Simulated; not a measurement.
# GaH4+ (singlet): B2PLYP, RKS PBE0, RPA-PBE over a scan of the distance H3–H5, cc-pVDZ, part 2 of 3

Gaussian basis; cc-pVDZ, all electrons in the functionals, frozen cores in the correlation of double hybrids and RPA. The steps go on from the part before.

### 10 B2PLYP, 1.662 Å

Contents of in.yaml:

```yaml
crystal:
  periodic: [false, false, false]
  atoms:
    - {symbol: Ga, position_ang: [0.000000, 0.012258, -0.055194]}
    - {symbol: H, position_ang: [0.000000, 1.532931, -0.197915]}
    - {symbol: H, position_ang: [0.000000, 0.394780, 2.106890]}
    - {symbol: H, position_ang: [0.000000, -1.508415, -0.197915]}
    - {symbol: H, position_ang: [0.000000, -1.267220, 2.106890]}
basis:
  gaussian: {orbitals: cc-pVDZ}
total_charge: 1
magnetization: {spin_polarized: true, initial_magnetization: 0}
hamiltonian: {xc: {name: B2PLYP}}
correlation: {electrons: outside_noble_gas}
```

Started as:

```bash
$ dft run in.yaml --threads 1 --pin off --events-out ev --progress --plain --max-ram 2393MiB
```

The log of the run (excerpt; [...] marks lines left out):

```text
Functional definition: B2PLYP
  name "B2PLYP"
  cite "Grimme, J. Chem. Phys. 124, 034108 (2006) doi:10.1063/1.2148954"
  cite "Becke, Phys. Rev. A 38, 3098 (1988) doi:10.1103/PhysRevA.38.3098"
  cite "Lee, Yang & Parr, Phys. Rev. B 37, 785 (1988) doi:10.1103/PhysRevB.37.785"
[...]
496 factors; integrals over basis functions are off by at most 1.4e-3 eV
[...]
mean field -52417.25722983 eV, -1926.2986735034 hartree, gradient 1.9e-6 eV, S^2 0.376263; 2 other end points of the search recorded, 0 dependent functions left out
14 core orbitals not correlated: weight in the atoms' cores, before any rotation towards them, 0.996 or more for the frozen orbitals, at most 0.002 for the correlated occupied ones
reference -52417.25736947 eV, -1926.2986786347 hartree; 3, 3 occupied and 30, 30 virtual orbitals, 496 factors
second order -2.47801153 eV of doubles, -0.00000000 eV of singles
Total energy: -52417.92643258 eV, -1926.3232662506 hartree
```

It took 4.5 s on 1 thread of Arm Neoverse V1, shared host.

From the report: ⟨S²⟩ of the determinant 0.376 (pure singlet: 0.00).

From 0.765 Å: +3.446 eV.

### 11 B2PLYP, 2.057 Å

Contents of in.yaml:

```yaml
crystal:
  periodic: [false, false, false]
  atoms:
    - {symbol: Ga, position_ang: [0.000000, 0.017656, -0.055194]}
    - {symbol: H, position_ang: [0.000000, 1.538329, -0.197915]}
    - {symbol: H, position_ang: [0.000000, 0.400178, 2.106890]}
    - {symbol: H, position_ang: [0.000000, -1.503017, -0.197915]}
    - {symbol: H, position_ang: [0.000000, -1.656822, 2.106890]}
basis:
  gaussian: {orbitals: cc-pVDZ}
total_charge: 1
magnetization: {spin_polarized: true, initial_magnetization: 0}
hamiltonian: {xc: {name: B2PLYP}}
correlation: {electrons: outside_noble_gas}
```

Same command.

The log of the run (excerpt; [...] marks lines left out):

```text
Functional definition: B2PLYP
  name "B2PLYP"
  cite "Grimme, J. Chem. Phys. 124, 034108 (2006) doi:10.1063/1.2148954"
  cite "Becke, Phys. Rev. A 38, 3098 (1988) doi:10.1103/PhysRevA.38.3098"
  cite "Lee, Yang & Parr, Phys. Rev. B 37, 785 (1988) doi:10.1103/PhysRevB.37.785"
[...]
494 factors; integrals over basis functions are off by at most 1.4e-3 eV
[...]
mean field -52416.60586560 eV, -1926.2747363094 hartree, gradient 1.2e-6 eV, S^2 0.769288; 3 other end points of the search recorded, 0 dependent functions left out
14 core orbitals not correlated: weight in the atoms' cores, before any rotation towards them, 0.996 or more for the frozen orbitals, at most 0.002 for the correlated occupied ones
reference -52416.60601100 eV, -1926.2747416527 hartree; 3, 3 occupied and 30, 30 virtual orbitals, 494 factors
second order -1.99414596 eV of doubles, -0.00000000 eV of singles
Total energy: -52417.14443041 eV, -1926.2945282010 hartree
```

Wall time 5 s (1 thread of Arm Neoverse V1, shared host).

From the report: ⟨S²⟩ of the determinant 0.769 (pure singlet: 0.00). The determinant is far from a pure spin state, so its energy mixes those of several spin states (harmless only where they are near-degenerate, as at dissociation).

From 0.765 Å: +4.228 eV.

### 12 B2PLYP, 2.615 Å

Contents of in.yaml:

```yaml
crystal:
  periodic: [false, false, false]
  atoms:
    - {symbol: Ga, position_ang: [0.000000, 0.025282, -0.055194]}
    - {symbol: H, position_ang: [0.000000, 1.545955, -0.197915]}
    - {symbol: H, position_ang: [0.000000, 0.407804, 2.106890]}
    - {symbol: H, position_ang: [0.000000, -1.495391, -0.197915]}
    - {symbol: H, position_ang: [0.000000, -2.207196, 2.106890]}
basis:
  gaussian: {orbitals: cc-pVDZ}
total_charge: 1
magnetization: {spin_polarized: true, initial_magnetization: 0}
hamiltonian: {xc: {name: B2PLYP}}
correlation: {electrons: outside_noble_gas}
```

Launched as before.

The log of the run (excerpt; [...] marks lines left out):

```text
Functional definition: B2PLYP
  name "B2PLYP"
  cite "Grimme, J. Chem. Phys. 124, 034108 (2006) doi:10.1063/1.2148954"
  cite "Becke, Phys. Rev. A 38, 3098 (1988) doi:10.1103/PhysRevA.38.3098"
  cite "Lee, Yang & Parr, Phys. Rev. B 37, 785 (1988) doi:10.1103/PhysRevB.37.785"
[...]
494 factors; integrals over basis functions are off by at most 1.4e-3 eV
[...]
mean field -52416.34754879 eV, -1926.2652433414 hartree, gradient 7.8e-6 eV, S^2 0.951162; 4 other end points of the search recorded, 0 dependent functions left out
14 core orbitals not correlated: weight in the atoms' cores, before any rotation towards them, 0.996 or more for the frozen orbitals, at most 0.002 for the correlated occupied ones
reference -52416.34769873 eV, -1926.2652488519 hartree; 3, 3 occupied and 30, 30 virtual orbitals, 494 factors
second order -1.82728826 eV of doubles, -0.00000000 eV of singles
Total energy: -52416.84106656 eV, -1926.2833797853 hartree
```

Run time: 4.9 s. Hardware: 1 thread of Arm Neoverse V1, shared host.

From the report: ⟨S²⟩ of the determinant 0.951 (pure singlet: 0.00). The determinant is far from a pure spin state, so its energy mixes those of several spin states (harmless only where they are near-degenerate, as at dissociation).

From 0.765 Å: +4.532 eV.

### 13 RKS PBE0, 1.446 Å

Contents of in.yaml:

```yaml
crystal:
  periodic: [false, false, false]
  atoms:
    - {symbol: Ga, position_ang: [0.000000, 0.009306, -0.055194]}
    - {symbol: H, position_ang: [0.000000, 1.529979, -0.197915]}
    - {symbol: H, position_ang: [0.000000, 0.391828, 2.106890]}
    - {symbol: H, position_ang: [0.000000, -1.511367, -0.197915]}
    - {symbol: H, position_ang: [0.000000, -1.054172, 2.106890]}
basis:
  gaussian: {orbitals: cc-pVDZ}
total_charge: 1
hamiltonian: {xc: {name: PBE0}}
```

The command is unchanged.

The log of the run (excerpt; [...] marks lines left out):

```text
Functional definition: PBE0
  name "PBE0"
  cite "Adamo & Barone, J. Chem. Phys. 110, 6158 (1999) doi:10.1063/1.478522"
  cite "Perdew, Burke & Ernzerhof, Phys. Rev. Lett. 77, 3865 (1996) doi:10.1103/PhysRevLett.77.3865"
  parent pbe
[...]
497 factors; integrals over basis functions are off by at most 1.4e-3 eV
[...]
mean field -52423.42960780 eV, -1926.5255042097 hartree, gradient 1.7e-5 eV, S^2 0.000000; 0 other end points of the search recorded, 0 dependent functions left out
reference -52423.42963406 eV, -1926.5255051749 hartree; 17, 17 occupied and 30, 30 virtual orbitals, 497 factors
Total energy: -52423.42963406 eV, -1926.5255051749 hartree
```

Wall time 1.3 s (1 thread of Arm Neoverse V1, shared host).

### 14 RKS PBE0, 1.662 Å

Contents of in.yaml:

```yaml
crystal:
  periodic: [false, false, false]
  atoms:
    - {symbol: Ga, position_ang: [0.000000, 0.012258, -0.055194]}
    - {symbol: H, position_ang: [0.000000, 1.532931, -0.197915]}
    - {symbol: H, position_ang: [0.000000, 0.394780, 2.106890]}
    - {symbol: H, position_ang: [0.000000, -1.508415, -0.197915]}
    - {symbol: H, position_ang: [0.000000, -1.267220, 2.106890]}
basis:
  gaussian: {orbitals: cc-pVDZ}
total_charge: 1
hamiltonian: {xc: {name: PBE0}}
```

The command is unchanged.

The log of the run (excerpt; [...] marks lines left out):

```text
Functional definition: PBE0
  name "PBE0"
  cite "Adamo & Barone, J. Chem. Phys. 110, 6158 (1999) doi:10.1063/1.478522"
  cite "Perdew, Burke & Ernzerhof, Phys. Rev. Lett. 77, 3865 (1996) doi:10.1103/PhysRevLett.77.3865"
  parent pbe
[...]
496 factors; integrals over basis functions are off by at most 1.4e-3 eV
[...]
mean field -52422.58144454 eV, -1926.4943347849 hartree, gradient 2.0e-5 eV, S^2 0.000000; 0 other end points of the search recorded, 0 dependent functions left out
reference -52422.58147131 eV, -1926.4943357686 hartree; 17, 17 occupied and 30, 30 virtual orbitals, 496 factors
Total energy: -52422.58147131 eV, -1926.4943357686 hartree
```

Run time: 0.96 s. Hardware: 1 thread of Arm Neoverse V1, shared host.

### 15 RKS PBE0, 2.057 Å

Contents of in.yaml:

```yaml
crystal:
  periodic: [false, false, false]
  atoms:
    - {symbol: Ga, position_ang: [0.000000, 0.017656, -0.055194]}
    - {symbol: H, position_ang: [0.000000, 1.538329, -0.197915]}
    - {symbol: H, position_ang: [0.000000, 0.400178, 2.106890]}
    - {symbol: H, position_ang: [0.000000, -1.503017, -0.197915]}
    - {symbol: H, position_ang: [0.000000, -1.656822, 2.106890]}
basis:
  gaussian: {orbitals: cc-pVDZ}
total_charge: 1
hamiltonian: {xc: {name: PBE0}}
```

The command is unchanged.

The log of the run (excerpt; [...] marks lines left out):

```text
Functional definition: PBE0
  name "PBE0"
  cite "Adamo & Barone, J. Chem. Phys. 110, 6158 (1999) doi:10.1063/1.478522"
  cite "Perdew, Burke & Ernzerhof, Phys. Rev. Lett. 77, 3865 (1996) doi:10.1103/PhysRevLett.77.3865"
  parent pbe
[...]
494 factors; integrals over basis functions are off by at most 1.4e-3 eV
[...]
mean field -52421.33846731 eV, -1926.4486562141 hartree, gradient 5.8e-5 eV, S^2 0.000000; 0 other end points of the search recorded, 0 dependent functions left out
reference -52421.33849493 eV, -1926.4486572294 hartree; 17, 17 occupied and 30, 30 virtual orbitals, 494 factors
Total energy: -52421.33849493 eV, -1926.4486572294 hartree
```

Run time: 1.6 s. Hardware: 1 thread of Arm Neoverse V1, shared host.

### 16 RKS PBE0, 2.615 Å

Contents of in.yaml:

```yaml
crystal:
  periodic: [false, false, false]
  atoms:
    - {symbol: Ga, position_ang: [0.000000, 0.025282, -0.055194]}
    - {symbol: H, position_ang: [0.000000, 1.545955, -0.197915]}
    - {symbol: H, position_ang: [0.000000, 0.407804, 2.106890]}
    - {symbol: H, position_ang: [0.000000, -1.495391, -0.197915]}
    - {symbol: H, position_ang: [0.000000, -2.207196, 2.106890]}
basis:
  gaussian: {orbitals: cc-pVDZ}
total_charge: 1
hamiltonian: {xc: {name: PBE0}}
```

Same command.

The log of the run (excerpt; [...] marks lines left out):

```text
Functional definition: PBE0
  name "PBE0"
  cite "Adamo & Barone, J. Chem. Phys. 110, 6158 (1999) doi:10.1063/1.478522"
  cite "Perdew, Burke & Ernzerhof, Phys. Rev. Lett. 77, 3865 (1996) doi:10.1103/PhysRevLett.77.3865"
  parent pbe
[...]
494 factors; integrals over basis functions are off by at most 1.4e-3 eV
[...]
mean field -52420.21192725 eV, -1926.4072566305 hartree, gradient 5.3e-6 eV, S^2 0.000000; 0 other end points of the search recorded, 0 dependent functions left out
reference -52420.21195547 eV, -1926.4072576678 hartree; 17, 17 occupied and 30, 30 virtual orbitals, 494 factors
Total energy: -52420.21195547 eV, -1926.4072576678 hartree
```

Wall time 1.1 s (1 thread of Arm Neoverse V1, shared host).

### 17 RPA-PBE, 0.620 Å

Contents of in.yaml:

```yaml
crystal:
  periodic: [false, false, false]
  atoms:
    - {symbol: Ga, position_ang: [0.000000, -0.001982, -0.055194]}
    - {symbol: H, position_ang: [0.000000, 1.518691, -0.197915]}
    - {symbol: H, position_ang: [0.000000, 0.380540, 2.106890]}
    - {symbol: H, position_ang: [0.000000, -1.522655, -0.197915]}
    - {symbol: H, position_ang: [0.000000, -0.239460, 2.106890]}
basis:
  gaussian: {orbitals: cc-pVDZ}
total_charge: 1
hamiltonian: {xc: {name: PBE}}
correlation: {method: rpa, electrons: outside_noble_gas}
```

The command is unchanged.

The log of the run (excerpt; [...] marks lines left out):

```text
Functional definition: PBE
  name "PBE"
  cite "Perdew, Burke & Ernzerhof, Phys. Rev. Lett. 77, 3865 (1996) doi:10.1103/PhysRevLett.77.3865"
  parent pbe
[...]
492 factors; integrals over basis functions are off by at most 1.4e-3 eV
[...]
mean field -52424.01455609 eV, -1926.5470006629 hartree, gradient 1.6e-6 eV, S^2 0.000000; 0 other end points of the search recorded, 0 dependent functions left out
14 core orbitals not correlated: weight in the atoms' cores, before any rotation towards them, 0.992 or more for the frozen orbitals, at most 0.005 for the correlated occupied ones
reference -52386.83021158 eV, -1925.1805012068 hartree; 3, 3 occupied and 30, 30 virtual orbitals, 492 factors
Total energy: -52391.87199628 eV, -1925.3657833769 hartree
```

It took 1.1 s on 1 thread of Arm Neoverse V1, shared host.

### 18 RPA-PBE, 0.687 Å

Contents of in.yaml:

```yaml
crystal:
  periodic: [false, false, false]
  atoms:
    - {symbol: Ga, position_ang: [0.000000, -0.001067, -0.055194]}
    - {symbol: H, position_ang: [0.000000, 1.519606, -0.197915]}
    - {symbol: H, position_ang: [0.000000, 0.381455, 2.106890]}
    - {symbol: H, position_ang: [0.000000, -1.521740, -0.197915]}
    - {symbol: H, position_ang: [0.000000, -0.305545, 2.106890]}
basis:
  gaussian: {orbitals: cc-pVDZ}
total_charge: 1
hamiltonian: {xc: {name: PBE}}
correlation: {method: rpa, electrons: outside_noble_gas}
```

The command is unchanged.

The log of the run (excerpt; [...] marks lines left out):

```text
Functional definition: PBE
  name "PBE"
  cite "Perdew, Burke & Ernzerhof, Phys. Rev. Lett. 77, 3865 (1996) doi:10.1103/PhysRevLett.77.3865"
  parent pbe
[...]
492 factors; integrals over basis functions are off by at most 1.3e-3 eV
[...]
mean field -52424.43984631 eV, -1926.5626297903 hartree, gradient 1.2e-6 eV, S^2 0.000000; 0 other end points of the search recorded, 0 dependent functions left out
14 core orbitals not correlated: weight in the atoms' cores, before any rotation towards them, 0.992 or more for the frozen orbitals, at most 0.004 for the correlated occupied ones
reference -52387.18996298 eV, -1925.1937218269 hartree; 3, 3 occupied and 30, 30 virtual orbitals, 492 factors
Total energy: -52392.28061662 eV, -1925.3807998973 hartree
```

Wall time 1.2 s (1 thread of Arm Neoverse V1, shared host).

### 19 RPA-PBE, 0.765 Å

Contents of in.yaml:

```yaml
crystal:
  periodic: [false, false, false]
  atoms:
    - {symbol: Ga, position_ang: [0.000000, 0.000000, -0.055194]}
    - {symbol: H, position_ang: [0.000000, 1.520673, -0.197915]}
    - {symbol: H, position_ang: [0.000000, 0.382522, 2.106890]}
    - {symbol: H, position_ang: [0.000000, -1.520673, -0.197915]}
    - {symbol: H, position_ang: [0.000000, -0.382522, 2.106890]}
basis:
  gaussian: {orbitals: cc-pVDZ}
total_charge: 1
hamiltonian: {xc: {name: PBE}}
correlation: {method: rpa, electrons: outside_noble_gas}
```

Launched as before.

The log of the run (excerpt; [...] marks lines left out):

```text
Functional definition: PBE
  name "PBE"
  cite "Perdew, Burke & Ernzerhof, Phys. Rev. Lett. 77, 3865 (1996) doi:10.1103/PhysRevLett.77.3865"
  parent pbe
[...]
492 factors; integrals over basis functions are off by at most 1.5e-3 eV
[...]
mean field -52424.61860267 eV, -1926.5691989653 hartree, gradient 1.1e-6 eV, S^2 0.000000; 0 other end points of the search recorded, 0 dependent functions left out
14 core orbitals not correlated: weight in the atoms' cores, before any rotation towards them, 0.992 or more for the frozen orbitals, at most 0.004 for the correlated occupied ones
reference -52387.29004217 eV, -1925.1973996691 hartree; 3, 3 occupied and 30, 30 virtual orbitals, 492 factors
Total energy: -52392.43580279 eV, -1925.3865028839 hartree
```

It took 1.1 s on 1 thread of Arm Neoverse V1, shared host.

(Part 2 of 3 ends here.)
